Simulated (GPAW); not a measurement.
Crystal: GaGe3.

```
Ge Ga
1.0
     5.98504    0.00000    0.00000
    -2.99252    5.18319    0.00000
     0.00000    0.00000    5.03495
Ge Ga
6 2
Direct
  0.16356 0.32712 0.25000
  0.16356 0.83644 0.25000
  0.67288 0.83644 0.25000
  0.83644 0.67288 0.75000
  0.83644 0.16356 0.75000
  0.32712 0.16356 0.75000
  0.33333 0.66667 0.75000
  0.66667 0.33333 0.25000
```

The cell comes from a database or a generator and needn't be the stable form of this composition.

| Property | Result |
| --- | --- |
| Program | GPAW 26.7.0 |
| Task | relaxation of cell and atoms |
| Functional | PBEsol |
| Potentials or basis | PAW data sets generated in the run's folder for this functional |
| Cutoff | 600 eV |
| Basis | pw |
| k mesh | 4 × 4 × 4 |
| Occupations | fermi-dirac, width 0.05 eV |
| Spin | no spin polarisation |

At the start: pressure -4.4 GPa; volume 19.52 Å³/atom.

Task: Where does the relaxation end?

Result: Over 8 steps the energy falls by 23.3 meV/atom and the volume is 18.07 Å³/atom (-7.5 %); space group P6_3/mmc (No. 194, to 0.05 Å).

The path:
```csv
step,energy change (eV),largest force (eV/Å),pressure (GPa),volume (Å³)
1,0.0000,0.1202,-4.40,156.19
2,-0.0135,0.1173,-4.26,155.74
3,-0.1853,0.0435,-0.29,145.16
4,-0.1857,0.0468,-0.13,144.83
5,-0.1860,0.0408,-0.03,144.64
6,-0.1866,0.0130,0.10,144.37
7,-0.1867,0.0003,0.07,144.44
8,-0.1867,0.0039,0.03,144.53
```

Final structure:
```
Ge Ga
1.0
     5.81914    0.00000    0.00000
    -2.90957    5.03952    0.00000
     0.00000    0.00000    4.92856
Ge Ga
6 2
Cartesian
  0.0000 1.6851 1.2321
  -1.4502 4.1970 1.2321
  1.4502 4.1970 1.2321
  2.9096 3.3544 3.6964
  4.3598 0.8426 3.6964
  1.4593 0.8426 3.6964
  0.0000 3.3597 3.6964
  2.9096 1.6798 1.2321
```

Caveat: the real-space grid changes only in steps as the cell moves.

Timing: the PBEsol cell relaxation behind this (8 atoms in its input) took 4.2 min on one thread of Arm Neoverse V2. The host was shared with other jobs.
